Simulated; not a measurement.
# Sb (Fm-3m): convergence test of the plane-wave cutoff, by script

Wanted for Sb (Fm-3m): a convergence test of the plane-wave cutoff.

All numbers are computed with the Python package of the program. Level of theory: DFT r2SCAN, plane waves, PAW.

## (1) Starting point

It takes space group Fm-3m (No. 225, cubic). Conventional cell: a = 4.610 Å, b = 4.610 Å, c = 4.610 Å, α = 90.00°, β = 90.00°, γ = 90.00°. Sb (site symmetry m-3m) is surrounded by 12 Sb at 3.26 Å.

The script holds or builds the structure itself.

## (2) The code

The input, run_ecut.py:

```python
"""Cutoff test for Sb."""

import csv
import warnings

import dft


def main() -> None:
    warnings.simplefilter("ignore", dft.DeckWarning)

    cell = (
        dft.Lattice.fcc(4.61)
        .space_group(225)
        .atom("Sb", (0.0, 0.0, 0.0))
        .primitive()
    )

    setup = (
        cell.calculation()
        .functional(dft.Functional.R2SCAN)
        .kpoints(density=3.4)  # the mesh must be finer for metals
        .occupations("fermi_dirac", width=0.1)  # fractional filling near the Fermi level
    )

    rows = []
    for value in [300, 350, 400, 450, 500, 550]:
        rep = setup.basis(value).run().report
        rows.append((value, rep["free_energy_ev"] / len(rep["lattice"]["sites"]), rep["n_iterations"], rep["n_pw"]))

    with open("ecut.csv", "w", newline="") as handle:
        writer = csv.writer(handle)
        writer.writerow(["cutoff (eV)", "F/atom (eV)", "iterations", "plane waves"])
        writer.writerows([round(v, 5) if isinstance(v, float) else v for v in row] for row in rows)

    # the last row is the reference
    for row in rows[:-1]:
        shift = 1000 * (row[1] - rows[-1][1])
        print(f"{row[0]}: {shift:+.2f} meV/atom" + ("  (within 5 meV)" if abs(shift) < 5 else ""))


if __name__ == "__main__":
    main()
```

## (3) Running it

The run is started by

```sh
$ python run_ecut.py
```

What it wrote:

```text
300: +104.33 meV/atom
350: +6.44 meV/atom
400: +1.75 meV/atom  (within 5 meV)
450: +0.77 meV/atom  (within 5 meV)
500: +0.17 meV/atom  (within 5 meV)
```

Run time: 6.7 s. Hardware: 1 thread of Arm Neoverse V2, shared host; peak memory 0.37 GiB.

ecut.csv, as written:

```csv
cutoff (eV),F/atom (eV),iterations,plane waves
300,-6498.48668,6,283
350,-6498.58457,6,339
400,-6498.58926,6,459
450,-6498.59023,6,531
500,-6498.59084,6,609
550,-6498.59101,6,725
```

Lines on the test bed's own set-up are left out of the output.

## (4) The engine's runs

From the records of these 6 runs:

```tsv
run	cutoff (eV)	energy from run 6 (meV/atom)	SCF cycles	CPU time (s)
1	300	104.33	6	0.6
2	350	6.44	6	0.65
3	400	1.75	6	0.84
4	450	0.77	6	0.79
5	500	0.17	6	0.83
6	550	0.00	6	1.2
```

Energies are free energies F = E - TS of the smeared occupations. 

## (5) Results

| quantity | value |
| --- | --- |
| runs compared | 6 |
| last run but one, from the last | +0.17 meV/atom |
| within 5 meV/atom of the last run from | 400 |

What this shows: From 400 eV on it stays within 5 meV an atom of the value at 550 eV; the first row (300 eV) is off by 104.3 meV and the last but one by 0.17 meV. The energy falls steadily, as expected when plane waves are added. Reading the output:
- The mesh is modest for a metal, so energies can be off by several to tens of meV an atom and pressures by half a GPa or more; differences at equal mesh fare better.
- This isn't the structure that Sb takes at ambient conditions.
- Shifts are counted from the last row, which is itself no proven limit.
